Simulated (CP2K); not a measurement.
InPt under changes of volume

One of the cells (18.774 Å³/atom); the others are scaled copies at fixed shape and fractional positions:

```
Pt In
1.0
     4.69850    0.00000    0.00000
     3.63258    2.97998    0.00000
     3.63258    1.29935    2.68179
Pt In
1 1
Direct
  0.00000 0.00000 0.00000
  0.50000 0.50000 0.50000
```

The cell comes from a database or a generator and needn't be the stable form of this composition.

| Item | Value |
| --- | --- |
| Program | CP2K 2026.2 |
| Functional | PBE |
| Potentials or basis | POTENTIAL_UZH Pt GTH-PBE-q18, In GTH-PBE-q13; TZVP-MOLOPT-PBE-GTH basis |
| Density cutoff | 6123 eV |
| k mesh | 10 × 10 × 10 |
| Occupations | fermi-dirac, width 0.05 eV |
| Spin | no spin polarisation |

```csv
volume (Å³/atom),energy over the lowest point (meV/atom),pressure (GPa)
17.648,34.43,10.1
18.023,15.18,6.5
18.399,?,?
18.774,0.00,0.4
19.150,2.24,-2.1
19.525,9.97,-4.3
19.901,22.52,-6.3
```

Task: What does the run at 18.399 Å³/atom give?

Result: Energy over the lowest point 4.03 meV/atom; pressure 3.2 GPa.

Worked out: A Birch-Murnaghan fit of order 3 (a polynomial in V^(-2/3)) to the other rows has its minimum at 18.82 Å³/atom with B0 = V·E''(V) = 132 GPa and B' = 5.6 at fixed shape and positions, which overstates the stiffness. It gives 4.01 meV/atom at 18.399 Å³/atom, against the run's 4.03, and -dE/dV = 3.2 GPa, against 3.2.

Energies are extrapolated to zero smearing.

Caveats: the basis of atomic orbitals isn't converged, which shifts pressures, moduli and gaps.

Timing: 7 timed runs behind this (PBE single point; inputs of 2 atoms) took 2.9 to 4.2 min of wall time each (median 3.5 min), on one thread of Intel Xeon 6975P-C (Granite Rapids). Launch command: `OMP_NUM_THREADS=1 cp2k.psmp -i inpt_eos.inp -o inpt_eos.out`. The hosts were shared with other jobs, which can slow a run.
